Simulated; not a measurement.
# MnS: a two-dimensional strain map, part 2 of 2

Aim: for MnS, strain the cell in the xy plane and along z independently.

DFT r2SCAN, scalar-relativistic, plane waves, PAW. Earlier steps stand in the parts before.

### 12 p = -0.050, q = -0.025

input.yaml

```yaml
crystal:
  lattice:
    - [0.0, 2.66, 2.73]
    - [2.66, 0.0, 2.73]
    - [2.66, 2.66, 0.0]
  atoms:
    - { symbol: Mn, position: [0.0, 0.0, 0.0], spin: 4.73 }
    - { symbol: S, position: [0.75, 0.75, 0.75], spin: 0.12 }
basis:
  ecutwfc: 500
kpoints:
  mp_grid: { grid: [10, 10, 10] }
hamiltonian:
  xc: r2scan
scf:
  occupations: { method: gaussian, width: 0.05 }
output:
  forces: true
  stress: true
  eigenvalues: true
  populations: true
magnetization:
  spin_polarized: true
```

Launch:

```
$ dft run input.yaml --threads 1 --pin off --max-ram 2560MiB --backend cpu --events-out ev --progress --plain --runs-dir out
```

Output (excerpt; [...] marks lines left out):

```text
Warning: RAYON_NUM_THREADS=1 ignored (pool sized by the plan → 1); use --threads N
[...]
Pseudopotentials: kind: paw
Pseudopotential: Mn, paw, valence charge 15, recommended cutoff 500 eV (meta_gga), Mn.paw
Pseudopotential: S, paw, valence charge 6, recommended cutoff 500 eV (meta_gga), S.paw
Functional definition: r2SCAN
[...]
Crystal: 2 atoms, lattice volume = 38.633 Å³
Basis set: ecut = 500 eV, 949 PW (Γ), exchange–correlation on 120×120×120 points (64 copies of the dense FFT grid, shifted against one another)
Bands: 17, of which v1, the nominal top of the filled ones, is band 11 counted from 1 (10 counted from 0)
Symmetry: 8 space group operations
Space group: I-4m2 (ITA 119), of the structure as read, at distance tolerance 3.4e-5 Å
Magnetic group: BNS 119.315 (UNI 975), of the structure as read, at distance tolerance 3.4e-5 Å
k-points: 102 of 1000 (time reversal used)
[...]
Free energy (F): -4811.623868 eV
[...]
E sigma→0 (E₀):  -4811.623538 eV
Entropy (-TS):   -0.000661 eV (-0.330 meV/atom)
Fermi energy:    9.199602 eV
[...]
--- Forces (eV/Å), atoms counted from 1 ---
  atom   1  Mn    -0.00000000     0.00000000    -0.00000000
  atom   2  S      0.00000000    -0.00000000     0.00000000
[...]
--- Stress (GPa, compression-positive) ---
       12.959311      -0.000000      -0.000000
       -0.000000      12.959311       0.000000
        0.000000       0.000000      12.864392
  P = ⅓ Tr σ = 12.9277 GPa (129.277 kbar)
--- Band table (eV; the first three rows and the last of 204) ---
  k-point 0 ↑: bands = ["-76.5563", "-44.0511", "-44.0511", "-44.0448", "-6.2816", "3.2085", "3.2464", "3.2464", "5.2046", "5.2517", "9.4071", "9.4869", "9.4869", "10.7717", "15.2743", "15.3218", "15.3218"]
[...]
--- Löwdin populations: 2 sites ---
  site symbol       q [e]    m [muB]
     0     Mn     13.9159     4.5506
     1      S      6.9155     0.2921
  spilling = 0.008032 (of n_electrons = 21.000000)
```

Run time: 55 s. Hardware: 1 thread of Arm Neoverse V1, shared host; peak memory 0.58 GiB.

### 13 At p = -0.050, q = 0.025

Changes to input.yaml since step 12:

```diff
@@ -2,4 +2,4 @@
   lattice:
-    - [0.0, 2.66, 2.73]
-    - [2.66, 0.0, 2.73]
+    - [0.0, 2.66, 2.87]
+    - [2.66, 0.0, 2.87]
     - [2.66, 2.66, 0.0]
@@ -21,2 +21,6 @@
   populations: true
+  write_density: true
+  write_potential: true
+  elf: true
+  volumetric_format: npy
 magnetization:
```

Launch:

```
$ dft run input.yaml --threads 1 --pin off --max-ram 2560MiB --backend cpu --events-out ev --progress --plain --runs-dir out
```

Output (excerpt; [...] marks lines left out):

```text
[...]
this state was not tested for a lower state beside it, because the mixer in use, unlike msr1, does not test its closes by its own steps (another_mixer; see scf.mixing.algorithm and scf.lower_state_search)
SCF converged after 16 iterations
Magnetization: 4.9958 μB (12.9979 up, 8.0021 down)
Absolute magnetization: 4.9958 μB (∫|ρ↑−ρ↓|, with the PAW one-centre terms)
Spin contamination: 0.0122 ħ² per cell (⟨S²⟩ above its minimum at these occupations)
Per-site moments (μB) at R_I (Å): [(4.220318169957378, 0.9758938390809985), (0.12938160295271445, 0.9758938390809985)]
Free energy (F): -4811.750437 eV
[...]
E sigma→0 (E₀):  -4811.750375 eV
Entropy (-TS):   -0.000125 eV (-0.062 meV/atom)
Fermi energy:    8.623676 eV
[...]
--- Forces (eV/Å), atoms counted from 1 ---
  atom   1  Mn    -0.00000000    -0.00000000     0.00000000
  atom   2  S      0.00000000    -0.00000000    -0.00000000
[...]
--- Stress (GPa, compression-positive) ---
        8.466315       0.000000       0.000000
        0.000000       8.466315       0.000000
       -0.000000       0.000000       7.421495
  P = ⅓ Tr σ = 8.1180 GPa (81.180 kbar)
--- Band table (eV; the first three rows and the last of 204) ---
  k-point 0 ↑: bands = ["-77.2448", "-44.7435", "-44.7435", "-44.7144", "-6.6189", "2.7018", "2.8241", "2.8241", "4.5383", "4.6545", "8.4117", "8.6701", "8.6701", "9.8912", "14.5433", "14.6445", "14.6445"]
[...]
--- Löwdin populations: 2 sites ---
  site symbol       q [e]    m [muB]
     0     Mn     13.8899     4.6218
     1      S      6.9546     0.2815
  spilling = 0.007405 (of n_electrons = 21.000000)
```

Run time: 56 s. Hardware: 1 thread of Arm Neoverse V1, shared host; peak memory 0.58 GiB.

Site by site:

```
atom  moment in the atom's sphere (μB)  Löwdin electrons
 Mn1                              4.22             13.89
  S2                              0.13              6.95
```

The Löwdin counts miss 0.16 of the 21 electrons, which the atomic orbitals do not span, so they are no charges.

Axes a, b and c in the maps are those of this run's conventional cell (a, b, c = 3.762, 3.762, 5.740 Å).

Density in a lattice plane of the grid's cell (edges 3.76 and 5.74 Å, at 0.000 of the third edge), which holds Mn and S.

Ten even steps from '0' (0.02 e/Å³) to '9' (28.66 e/Å³):
```
6410000000000014
1100000000000001
0000000000000000
0000000000000000
0000000000000000
0000000000000000
0000000000000000
0000000000000000
0000000000000000
0000000000000000
0000000000000000
0000000000000000
0000000000000000
0000000000000000
0000000000000000
0000000000000000
0000000000000000
1100000000000001
6410000000000014
9730000000000037
```
Columns run along the first of these edges and rows up along the second, over one cell in 16 and 20 even steps from the bottom left corner. Atoms in the plane (fractional): Mn at (0.00, 0.00), S at (0.50, 0.75).

ELF in the same plane.

Ten even steps from ' ' (0.00) to '@' (0.90):
```
@@%%**--..--**%%%%%%**--..--**%%
**++--..--##@@@@@@@@@@##--..--++
::::..--##@@@@%%##%%@@@@##--..::
....--**@@@@%%--..--%%@@@@**--..
....==##@@@@**..  ..**@@@@##==..
  ..==##%%%%**--..--**%%%%##==..
  ..--**%%%%%%%%##%%%%%%%%**--..
    ::==**%%%%@@@@@@%%%%**==::  
      ::==**##%%%%%%##**==::    
        ..--==++++++==--..      
          ....::::::....        
                                
                                
                                
....                          ..
..........              ........
::::........          ........::
**++==::......      ......::==++
@@%%**==......::::::......==**%%
@@@@##==....--++++++--....==##@@
```
Columns run along the first of these edges and rows up along the second, over one cell in 16 and 20 even steps from the bottom left corner. Atoms in the plane (fractional): Mn at (0.00, 0.00), S at (0.50, 0.75).

Both are smooth fields of the valence electrons: close to the nuclei they are not physical.

Spin density (up less down) in a lattice plane of the grid's cell (edges 3.76 and 5.74 Å, at 0.000 of the third edge), which holds Mn and S.

Ten even steps from ' ' (0.00 e/Å³) to '@' (9.19 e/Å³):
```
**==..                      ..==
....                          ..
                                
                                
                                
                                
                                
                                
                                
                                
                                
                                
                                
                                
                                
                                
                                
....                          ..
**==..                      ..==
@@##::                      ::##
```
Columns run along the first of these edges and rows up along the second, over one cell in 16 and 20 even steps from the bottom left corner. Atoms in the plane (fractional): Mn at (0.00, 0.00), S at (0.50, 0.75).

Maxima of ELF outside the ion cores: 0.89 on the S–Mn line, 0.9 Å from S; 0.88 in the shell around S, 0.7 Å from S.

### 14 Point p = -0.025, q = -0.050

Changes to input.yaml since step 13:

```diff
@@ -2,5 +2,5 @@
   lattice:
-    - [0.0, 2.66, 2.87]
-    - [2.66, 0.0, 2.87]
-    - [2.66, 2.66, 0.0]
+    - [0.0, 2.73, 2.66]
+    - [2.73, 0.0, 2.66]
+    - [2.73, 2.73, 0.0]
   atoms:
@@ -21,6 +21,2 @@
   populations: true
-  write_density: true
-  write_potential: true
-  elf: true
-  volumetric_format: npy
 magnetization:
```

Launch:

```
$ dft run input.yaml --threads 1 --pin off --max-ram 2560MiB --backend cpu --events-out ev --progress --plain --runs-dir out
```

Output (excerpt; [...] marks lines left out):

```text
[...]
the search or the solves at the SCF's close seem to have found levels that the self-consistency loop had missed (the run counts 1). By its estimate they hold under 1e-12 electrons; where the run keeps them, the occupations were computed again with them
this state was not tested for a lower state beside it, because the mixer in use, unlike msr1, does not test its closes by its own steps (another_mixer; see scf.mixing.algorithm and scf.lower_state_search)
SCF converged after 17 iterations
Magnetization: 4.9815 μB (12.9907 up, 8.0093 down)
Absolute magnetization: 4.9815 μB (∫|ρ↑−ρ↓|, with the PAW one-centre terms)
Spin contamination: 0.0138 ħ² per cell (⟨S²⟩ above its minimum at these occupations)
Per-site moments (μB) at R_I (Å): [(4.1840874926534495, 0.9669892183667305), (0.13228351984610007, 0.9669892183667305)]
Free energy (F): -4811.698291 eV
[...]
E sigma→0 (E₀):  -4811.698007 eV
Entropy (-TS):   -0.000567 eV (-0.283 meV/atom)
Fermi energy:    8.915463 eV
[...]
--- Forces (eV/Å), atoms counted from 1 ---
  atom   1  Mn     0.00000000     0.00000000     0.00000000
  atom   2  S     -0.00000000    -0.00000000    -0.00000000
[...]
--- Stress (GPa, compression-positive) ---
       10.633303       0.000000      -0.000000
       -0.000000      10.633303      -0.000000
       -0.000000      -0.000000      10.697446
  P = ⅓ Tr σ = 10.6547 GPa (106.547 kbar)
--- Band table (eV; the first three rows and the last of 204) ---
  k-point 0 ↑: bands = ["-76.9149", "-44.4109", "-44.4032", "-44.4032", "-6.4609", "2.9750", "2.9750", "3.0101", "4.8800", "4.9223", "8.9928", "8.9928", "9.0630", "10.3090", "14.9100", "14.9100", "14.9525"]
[...]
--- Löwdin populations: 2 sites ---
  site symbol       q [e]    m [muB]
     0     Mn     13.9000     4.5948
     1      S      6.9396     0.2913
  spilling = 0.007640 (of n_electrons = 21.000000)
```

It took 54 s on 1 thread of Arm Neoverse V1, shared host; peak memory 0.58 GiB.

### 15 At p = -0.025, q = 0.000

Changes to input.yaml since step 14:

```diff
@@ -2,4 +2,4 @@
   lattice:
-    - [0.0, 2.73, 2.66]
-    - [2.73, 0.0, 2.66]
+    - [0.0, 2.73, 2.8]
+    - [2.73, 0.0, 2.8]
     - [2.73, 2.73, 0.0]
```

Launch:

```
$ dft run input.yaml --threads 1 --pin off --max-ram 2560MiB --backend cpu --events-out ev --progress --plain --runs-dir out
```

Output (excerpt; [...] marks lines left out):

```text
Warning: RAYON_NUM_THREADS=1 ignored (pool sized by the plan → 1); use --threads N
[...]
Pseudopotentials: kind: paw
Pseudopotential: Mn, paw, valence charge 15, recommended cutoff 500 eV (meta_gga), Mn.paw
Pseudopotential: S, paw, valence charge 6, recommended cutoff 500 eV (meta_gga), S.paw
Functional definition: r2SCAN
[...]
Crystal: 2 atoms, lattice volume = 41.736 Å³
Basis set: ecut = 500 eV, 1063 PW (Γ), exchange–correlation on 120×120×120 points (64 copies of the dense FFT grid, shifted against one another)
Bands: 17, of which v1, the nominal top of the filled ones, is band 11 counted from 1 (10 counted from 0)
Symmetry: 8 space group operations
Space group: I-4m2 (ITA 119), of the structure as read, at distance tolerance 3.5e-5 Å
Magnetic group: BNS 119.315 (UNI 975), of the structure as read, at distance tolerance 3.5e-5 Å
k-points: 102 of 1000 (time reversal used)
[...]
Per-site moments (μB) at R_I (Å): [(4.249265506973126, 0.9836589895957336), (0.12305651639332348, 0.9836589895957336)]
Free energy (F): -4811.805330 eV
[...]
E sigma→0 (E₀):  -4811.805330 eV
Entropy (-TS):   -0.000001 eV (-0.000 meV/atom)
Fermi energy:    8.295923 eV
[...]
--- Forces (eV/Å), atoms counted from 1 ---
  atom   1  Mn    -0.00000000     0.00000000     0.00000000
  atom   2  S      0.00000000    -0.00000000     0.00000000
[...]
--- Stress (GPa, compression-positive) ---
        5.953814       0.000000      -0.000000
        0.000000       5.953814       0.000000
       -0.000000       0.000000       5.614239
  P = ⅓ Tr σ = 5.8406 GPa (58.406 kbar)
--- Band table (eV; the first three rows and the last of 204) ---
  k-point 0 ↑: bands = ["-77.6003", "-45.0910", "-45.0910", "-45.0807", "-6.8164", "2.4879", "2.5250", "2.5250", "4.2509", "4.2849", "8.1204", "8.1956", "8.1956", "9.4339", "14.1741", "14.2034", "14.2034"]
[...]
--- Löwdin populations: 2 sites ---
  site symbol       q [e]    m [muB]
     0     Mn     13.8810     4.6413
     1      S      6.9664     0.2691
  spilling = 0.007264 (of n_electrons = 21.000000)
```

Run time: 55 s. Hardware: 1 thread of Arm Neoverse V1, shared host; peak memory 0.59 GiB.

### 16 Results of the scan

Energy above the undisturbed cell in meV/atom; points alike by symmetry are filled in, and a dash was not computed:

```
 p \ q  -0.050  -0.025  0.000  0.025  0.050
-0.050   160.4   116.3   80.5   53.0   34.7
-0.025    79.1       –   25.6      –      –
 0.000    26.8       –    0.0      –    2.1
 0.025       –       –      –      –      –
 0.050     7.5       –   22.6      –   59.0
```

Pressure in GPa:

```
 p \ q  -0.050  -0.025  0.000  0.025  0.050
-0.050    15.5    12.9   10.6    8.1    5.7
-0.025    10.7       –    5.8      –      –
 0.000     5.8       –    1.8      –   -1.5
 0.025       –       –      –      –      –
 0.050    -1.6       –   -4.1      –   -6.2
```

Gap on the mesh in eV:

```
 p \ q  -0.050  -0.025  0.000  0.025  0.050
-0.050    0.00    0.00   0.00   0.00   0.07
-0.025    0.00       –   0.19      –      –
 0.000    0.14       –   0.58      –   0.79
 0.025       –       –      –      –      –
 0.050    0.73       –   1.06      –   1.13
```

Where the gap reads zero, the mesh chosen for the insulator is on the coarse side.

### 17 Outcome

What follows sums up all 2 parts.

| quantity | value |
| --- | --- |
| highest point | 160.4 meV/atom at (p, q) = (-0.050, -0.050) |
| lowest point away from the origin | 2.1 meV/atom at (0.000, 0.050) |

In words: The undisturbed cell is the lowest computed point. At |p| = |q| = 0.050, points where p and q have the same sign cost 109.7 meV/atom on average, those of opposite sign 21.1: stretching in the plane is cheaper with a contraction along z. The gap on the mesh runs from 0.00 to 1.13 eV over the map. Other magnetic orders or occupations could lie lower; they were not searched in full. With one magnetic atom in the cell only ferromagnetic order fits, and no U was applied, so an antiferromagnetic state was not tested. Without a U such compounds often come out metallic though many are antiferromagnetic insulators.
